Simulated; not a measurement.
# GeH4O (singlet): B2PLYP, RKS PBE0, RPA-PBE over a scan of the distance Ge1–O2, cc-pVDZ

How well do these functionals follow the top wave-function level for GeH4O (singlet) over a scan of the distance Ge1–O2?

Method: cc-pVDZ, all electrons in the functionals, frozen cores in the correlation of double hybrids and RPA; program: unnamed code, Gaussian basis.

To be run: B2PLYP, RKS PBE0, RPA-PBE, at 1.402 Å; 1.601 Å; 1.783 Å; 1.982 Å; 2.188 Å; 2.411 Å; 2.823 Å; 3.232 Å; 3.939 Å; 4.897 Å; 6.100 Å (not every functional at every point).

22 further runs of the same task are left out: 1 for a known fault of the program, 2 for a mislabelled method, 13 that didn't finish, 6 set aside as unsound or not needed.

## Step 1: What is computed

The geometry derives from a PBE0/def2-TZVP stationary point (not a proven minimum). One bond is set to the value named and the two fragments are kept rigid. No spin-orbit coupling is included. The filled d shell of Ge may be among the frozen orbitals whatever the setting's name suggests; the logs give the count.

6 atoms, charge 0, spin multiplicity 1.

Atoms are counted from 1 here; the program's logs count them from 0.

Bond lengths: Ge1–O2 1.783 Å, Ge1–H3 1.541 Å, Ge1–H4 1.531 Å, Ge1–H5 1.541 Å, O2–H6 0.959 Å. Angles: O2–Ge1–H3 109.9°, O2–Ge1–H4 104.3°, O2–Ge1–H5 109.9°, H3–Ge1–H4 111.4°, H3–Ge1–H5 109.7°, H4–Ge1–H5 111.4°, Ge1–O2–H6 112.7°.

No dispersion term is added.

The geometry shown and the zero of energy belong to the point 1.783 Å. The yardstick, RCCSDT(Q), and other wave-function levels (R restricted, U unrestricted, valence and pair active spaces) come from earlier runs.

## Step 2: B2PLYP, 1.402 Å

Input file in.yaml:

```yaml
crystal:
  periodic: [false, false, false]
  atoms:
    - {symbol: Ge, position_ang: [0.000000, -0.007087, 0.245836]}
    - {symbol: O, position_ang: [0.000000, 0.084909, -1.153142]}
    - {symbol: H, position_ang: [1.259685, -0.755554, 0.723259]}
    - {symbol: H, position_ang: [0.000000, 1.448272, 0.720710]}
    - {symbol: H, position_ang: [-1.259685, -0.755554, 0.723259]}
    - {symbol: H, position_ang: [0.000000, -0.774206, -1.579849]}
basis:
  gaussian: {orbitals: cc-pVDZ}
hamiltonian: {xc: {name: B2PLYP}}
correlation: {electrons: outside_noble_gas}
```

Started as:

```
dft run in.yaml --threads 1 --pin off --events-out ev --progress --plain --max-ram 2393MiB
```

What it wrote, cut to the lines that bear on the results:

```text
Functional definition: B2PLYP
  name "B2PLYP"
  cite "Grimme, J. Chem. Phys. 124, 034108 (2006) doi:10.1063/1.2148954"
  cite "Becke, Phys. Rev. A 38, 3098 (1988) doi:10.1103/PhysRevA.38.3098"
  cite "Lee, Yang & Parr, Phys. Rev. B 37, 785 (1988) doi:10.1103/PhysRevB.37.785"
[...]
631 factors; integrals over basis functions are off by at most 1.3e-3 eV
[...]
mean field -58609.49505525 eV, -2153.8592163378 hartree, gradient 7.8e-6 eV, S^2 0.000000; 0 other end points of the search recorded, 0 dependent functions left out
15 core orbitals not correlated: weight in the atoms' cores, before any rotation towards them, 0.867 or more for the frozen orbitals, at most 0.124 for the correlated occupied ones
reference -58609.49518985 eV, -2153.8592212841 hartree; 7, 7 occupied and 39, 39 virtual orbitals, 631 factors
second order -9.45931683 eV of doubles, -0.00000000 eV of singles
Total energy: -58612.04920539 eV, -2153.9530796242 hartree
```

It took 2.5 s on 1 thread of Arm Neoverse V1, shared host.

## Step 3: B2PLYP, 1.601 Å

Input file in.yaml:

```yaml
crystal:
  periodic: [false, false, false]
  atoms:
    - {symbol: Ge, position_ang: [0.000000, -0.009483, 0.282279]}
    - {symbol: O, position_ang: [0.000000, 0.095570, -1.315271]}
    - {symbol: H, position_ang: [1.259685, -0.757950, 0.759701]}
    - {symbol: H, position_ang: [0.000000, 1.445876, 0.757153]}
    - {symbol: H, position_ang: [-1.259685, -0.757950, 0.759701]}
    - {symbol: H, position_ang: [0.000000, -0.763545, -1.741978]}
basis:
  gaussian: {orbitals: cc-pVDZ}
hamiltonian: {xc: {name: B2PLYP}}
correlation: {electrons: outside_noble_gas}
```

Launched as before.

What it wrote, cut to the lines that bear on the results:

```text
Functional definition: B2PLYP
  name "B2PLYP"
  cite "Grimme, J. Chem. Phys. 124, 034108 (2006) doi:10.1063/1.2148954"
  cite "Becke, Phys. Rev. A 38, 3098 (1988) doi:10.1103/PhysRevA.38.3098"
  cite "Lee, Yang & Parr, Phys. Rev. B 37, 785 (1988) doi:10.1103/PhysRevB.37.785"
[...]
629 factors; integrals over basis functions are off by at most 1.4e-3 eV
[...]
mean field -58613.03246157 eV, -2153.9892136224 hartree, gradient 1.2e-6 eV, S^2 0.000000; 0 other end points of the search recorded, 0 dependent functions left out
15 core orbitals not correlated: weight in the atoms' cores, before any rotation towards them, 0.962 or more for the frozen orbitals, at most 0.035 for the correlated occupied ones
reference -58613.03259559 eV, -2153.9892185475 hartree; 7, 7 occupied and 39, 39 virtual orbitals, 629 factors
second order -9.65583996 eV of doubles, -0.00000000 eV of singles
Total energy: -58615.63967238 eV, -2154.0850268523 hartree
```

Run time: 2.4 s. Hardware: 1 thread of Arm Neoverse V1, shared host.

## Step 4: B2PLYP, 1.783 Å

Input file in.yaml:

```yaml
crystal:
  periodic: [false, false, false]
  atoms:
    - {symbol: Ge, position_ang: [0.000000, -0.011677, 0.315636]}
    - {symbol: O, position_ang: [0.000000, 0.105329, -1.463675]}
    - {symbol: H, position_ang: [1.259685, -0.760144, 0.793059]}
    - {symbol: H, position_ang: [0.000000, 1.443682, 0.790510]}
    - {symbol: H, position_ang: [-1.259685, -0.760144, 0.793059]}
    - {symbol: H, position_ang: [0.000000, -0.753786, -1.890382]}
basis:
  gaussian: {orbitals: cc-pVDZ}
hamiltonian: {xc: {name: B2PLYP}}
correlation: {electrons: outside_noble_gas}
```

Launched as before.

What it wrote, cut to the lines that bear on the results:

```text
Functional definition: B2PLYP
  name "B2PLYP"
  cite "Grimme, J. Chem. Phys. 124, 034108 (2006) doi:10.1063/1.2148954"
  cite "Becke, Phys. Rev. A 38, 3098 (1988) doi:10.1103/PhysRevA.38.3098"
  cite "Lee, Yang & Parr, Phys. Rev. B 37, 785 (1988) doi:10.1103/PhysRevB.37.785"
[...]
626 factors; integrals over basis functions are off by at most 1.4e-3 eV
[...]
mean field -58613.72339577 eV, -2154.0146049858 hartree, gradient 1.8e-6 eV, S^2 0.000000; 0 other end points of the search recorded, 0 dependent functions left out
15 core orbitals not correlated: weight in the atoms' cores, before any rotation towards them, 0.990 or more for the frozen orbitals, at most 0.009 for the correlated occupied ones
reference -58613.72353039 eV, -2154.0146099329 hartree; 7, 7 occupied and 39, 39 virtual orbitals, 626 factors
second order -9.83648929 eV of doubles, -0.00000000 eV of singles
Total energy: -58616.37938250 eV, -2154.1122106978 hartree
```

Run time: 2.3 s. Hardware: 1 thread of Arm Neoverse V1, shared host.

## Step 5: B2PLYP, 1.982 Å

Input file in.yaml:

```yaml
crystal:
  periodic: [false, false, false]
  atoms:
    - {symbol: Ge, position_ang: [0.000000, -0.014072, 0.352050]}
    - {symbol: O, position_ang: [0.000000, 0.115982, -1.625678]}
    - {symbol: H, position_ang: [1.259685, -0.762538, 0.829473]}
    - {symbol: H, position_ang: [0.000000, 1.441287, 0.826924]}
    - {symbol: H, position_ang: [-1.259685, -0.762539, 0.829473]}
    - {symbol: H, position_ang: [0.000000, -0.743133, -2.052385]}
basis:
  gaussian: {orbitals: cc-pVDZ}
hamiltonian: {xc: {name: B2PLYP}}
correlation: {electrons: outside_noble_gas}
```

Launched as before.

What it wrote, cut to the lines that bear on the results:

```text
Functional definition: B2PLYP
  name "B2PLYP"
  cite "Grimme, J. Chem. Phys. 124, 034108 (2006) doi:10.1063/1.2148954"
  cite "Becke, Phys. Rev. A 38, 3098 (1988) doi:10.1103/PhysRevA.38.3098"
  cite "Lee, Yang & Parr, Phys. Rev. B 37, 785 (1988) doi:10.1103/PhysRevB.37.785"
[...]
626 factors; integrals over basis functions are off by at most 1.4e-3 eV
[...]
mean field -58613.37305256 eV, -2154.0017301105 hartree, gradient 3.7e-6 eV, S^2 0.000000; 0 other end points of the search recorded, 0 dependent functions left out
15 core orbitals not correlated: weight in the atoms' cores, before any rotation towards them, 0.997 or more for the frozen orbitals, at most 0.002 for the correlated occupied ones
reference -58613.37318751 eV, -2154.0017350696 hartree; 7, 7 occupied and 39, 39 virtual orbitals, 626 factors
second order -10.04203744 eV of doubles, -0.00000000 eV of singles
Total energy: -58616.08453762 eV, -2154.1013753483 hartree
```

It took 2.3 s on 1 thread of Arm Neoverse V1, shared host.

From 1.783 Å: +28.4 kJ/mol.

## Step 6: B2PLYP, 2.188 Å

Input file in.yaml:

```yaml
crystal:
  periodic: [false, false, false]
  atoms:
    - {symbol: Ge, position_ang: [0.000000, -0.016552, 0.389775]}
    - {symbol: O, position_ang: [0.000000, 0.127019, -1.793510]}
    - {symbol: H, position_ang: [1.259685, -0.765019, 0.867197]}
    - {symbol: H, position_ang: [0.000000, 1.438807, 0.864649]}
    - {symbol: H, position_ang: [-1.259685, -0.765019, 0.867197]}
    - {symbol: H, position_ang: [0.000000, -0.732096, -2.220217]}
basis:
  gaussian: {orbitals: cc-pVDZ}
hamiltonian: {xc: {name: B2PLYP}}
correlation: {electrons: outside_noble_gas}
```

Launched as before.

What it wrote, cut to the lines that bear on the results:

```text
Functional definition: B2PLYP
  name "B2PLYP"
  cite "Grimme, J. Chem. Phys. 124, 034108 (2006) doi:10.1063/1.2148954"
  cite "Becke, Phys. Rev. A 38, 3098 (1988) doi:10.1103/PhysRevA.38.3098"
  cite "Lee, Yang & Parr, Phys. Rev. B 37, 785 (1988) doi:10.1103/PhysRevB.37.785"
[...]
626 factors; integrals over basis functions are off by at most 1.5e-3 eV
[...]
mean field -58612.57529850 eV, -2153.9724131896 hartree, gradient 2.3e-6 eV, S^2 0.000000; 0 other end points of the search recorded, 0 dependent functions left out
15 core orbitals not correlated: weight in the atoms' cores, before any rotation towards them, 0.999 or more for the frozen orbitals, at most 0.001 for the correlated occupied ones
reference -58612.57543560 eV, -2153.9724182277 hartree; 7, 7 occupied and 39, 39 virtual orbitals, 626 factors
second order -10.27092870 eV of doubles, -0.00000000 eV of singles
Total energy: -58615.34858635 eV, -2154.0743296381 hartree
```

Wall time 2.4 s (1 thread of Arm Neoverse V1, shared host).

From 1.783 Å: +99.5 kJ/mol.

## Step 7: B2PLYP, 2.411 Å

Input file in.yaml:

```yaml
crystal:
  periodic: [false, false, false]
  atoms:
    - {symbol: Ge, position_ang: [0.000000, -0.019238, 0.430612]}
    - {symbol: O, position_ang: [0.000000, 0.138966, -1.975192]}
    - {symbol: H, position_ang: [1.259685, -0.767705, 0.908035]}
    - {symbol: H, position_ang: [0.000000, 1.436121, 0.905486]}
    - {symbol: H, position_ang: [-1.259685, -0.767705, 0.908035]}
    - {symbol: H, position_ang: [0.000000, -0.720149, -2.401899]}
basis:
  gaussian: {orbitals: cc-pVDZ}
magnetization: {spin_polarized: true, initial_magnetization: 0}
hamiltonian: {xc: {name: B2PLYP}}
correlation: {electrons: outside_noble_gas}
```

The command is unchanged.

What it wrote, cut to the lines that bear on the results:

```text
Functional definition: B2PLYP
  name "B2PLYP"
  cite "Grimme, J. Chem. Phys. 124, 034108 (2006) doi:10.1063/1.2148954"
  cite "Becke, Phys. Rev. A 38, 3098 (1988) doi:10.1103/PhysRevA.38.3098"
  cite "Lee, Yang & Parr, Phys. Rev. B 37, 785 (1988) doi:10.1103/PhysRevB.37.785"
[...]
627 factors; integrals over basis functions are off by at most 1.5e-3 eV
[...]
mean field -58611.61670189 eV, -2153.9371854136 hartree, gradient 4.5e-6 eV, S^2 0.000000; 4 other end points of the search recorded, 0 dependent functions left out
15 core orbitals not correlated: weight in the atoms' cores, before any rotation towards them, 0.999 or more for the frozen orbitals, at most 0.001 for the correlated occupied ones
reference -58611.61683964 eV, -2153.9371904759 hartree; 7, 7 occupied and 39, 39 virtual orbitals, 627 factors
second order -10.54361595 eV of doubles, -0.00000000 eV of singles
Total energy: -58614.46361595 eV, -2154.0418075756 hartree
```

It took 9 s on 1 thread of Arm Neoverse V1, shared host.

From the report: ⟨S²⟩ of the determinant 0.000 (pure singlet: 0.00).

From 1.783 Å: +184.8 kJ/mol.

## Step 8: B2PLYP, 2.823 Å

Input file in.yaml:

```yaml
crystal:
  periodic: [false, false, false]
  atoms:
    - {symbol: Ge, position_ang: [0.000000, -0.024199, 0.506061]}
    - {symbol: O, position_ang: [0.000000, 0.161039, -2.310855]}
    - {symbol: H, position_ang: [1.259685, -0.772666, 0.983484]}
    - {symbol: H, position_ang: [0.000000, 1.431160, 0.980935]}
    - {symbol: H, position_ang: [-1.259685, -0.772666, 0.983484]}
    - {symbol: H, position_ang: [0.000000, -0.698076, -2.737562]}
basis:
  gaussian: {orbitals: cc-pVDZ}
magnetization: {spin_polarized: true, initial_magnetization: 0}
hamiltonian: {xc: {name: B2PLYP}}
correlation: {electrons: outside_noble_gas}
```

The command is unchanged.

What it wrote, cut to the lines that bear on the results:

```text
Functional definition: B2PLYP
  name "B2PLYP"
  cite "Grimme, J. Chem. Phys. 124, 034108 (2006) doi:10.1063/1.2148954"
  cite "Becke, Phys. Rev. A 38, 3098 (1988) doi:10.1103/PhysRevA.38.3098"
  cite "Lee, Yang & Parr, Phys. Rev. B 37, 785 (1988) doi:10.1103/PhysRevB.37.785"
[...]
628 factors; integrals over basis functions are off by at most 1.2e-3 eV
[...]
mean field -58610.53110262 eV, -2153.8972903763 hartree, gradient 2.2e-6 eV, S^2 0.652946; 5 other end points of the search recorded, 0 dependent functions left out
15 core orbitals not correlated: weight in the atoms' cores, before any rotation towards them, 0.999 or more for the frozen orbitals, at most 0.001 for the correlated occupied ones
reference -58610.53124267 eV, -2153.8972955233 hartree; 7, 7 occupied and 39, 39 virtual orbitals, 628 factors
second order -8.79638664 eV of doubles, -0.00000000 eV of singles
Total energy: -58612.90626707 eV, -2153.9845760599 hartree
```

It took 12 s on 1 thread of Arm Neoverse V1, shared host.

From the report: ⟨S²⟩ of the determinant 0.653 (pure singlet: 0.00). The determinant is far from a pure spin state, so its energy mixes those of several spin states (harmless only where they are near-degenerate, as at dissociation).

From 1.783 Å: +335.1 kJ/mol.

## Step 9: B2PLYP, 3.232 Å

Input file in.yaml:

```yaml
crystal:
  periodic: [false, false, false]
  atoms:
    - {symbol: Ge, position_ang: [0.000000, -0.029124, 0.580961]}
    - {symbol: O, position_ang: [0.000000, 0.182951, -2.644074]}
    - {symbol: H, position_ang: [1.259685, -0.777591, 1.058383]}
    - {symbol: H, position_ang: [0.000000, 1.426235, 1.055835]}
    - {symbol: H, position_ang: [-1.259685, -0.777592, 1.058383]}
    - {symbol: H, position_ang: [0.000000, -0.676164, -3.070781]}
basis:
  gaussian: {orbitals: cc-pVDZ}
magnetization: {spin_polarized: true, initial_magnetization: 0}
hamiltonian: {xc: {name: B2PLYP}}
correlation: {electrons: outside_noble_gas}
```

The command is unchanged.

What it wrote, cut to the lines that bear on the results:

```text
Functional definition: B2PLYP
  name "B2PLYP"
  cite "Grimme, J. Chem. Phys. 124, 034108 (2006) doi:10.1063/1.2148954"
  cite "Becke, Phys. Rev. A 38, 3098 (1988) doi:10.1103/PhysRevA.38.3098"
  cite "Lee, Yang & Parr, Phys. Rev. B 37, 785 (1988) doi:10.1103/PhysRevB.37.785"
[...]
631 factors; integrals over basis functions are off by at most 9.9e-4 eV
[...]
mean field -58610.18802497 eV, -2153.8846825053 hartree, gradient 7.6e-6 eV, S^2 0.889917; 6 other end points of the search recorded, 0 dependent functions left out
15 core orbitals not correlated: weight in the atoms' cores, before any rotation towards them, 0.999 or more for the frozen orbitals, at most 0.001 for the correlated occupied ones
reference -58610.18817101 eV, -2153.8846878721 hartree; 7, 7 occupied and 39, 39 virtual orbitals, 631 factors
second order -8.17604386 eV of doubles, -0.00000000 eV of singles
Total energy: -58612.39570285 eV, -2153.9658131710 hartree
```

Run time: 14 s. Hardware: 1 thread of Arm Neoverse V1, shared host.

From the report: ⟨S²⟩ of the determinant 0.890 (pure singlet: 0.00). The determinant is far from a pure spin state, so its energy mixes those of several spin states (harmless only where they are near-degenerate, as at dissociation).

From 1.783 Å: +384.4 kJ/mol.

(Part 1 of 3 ends here.)
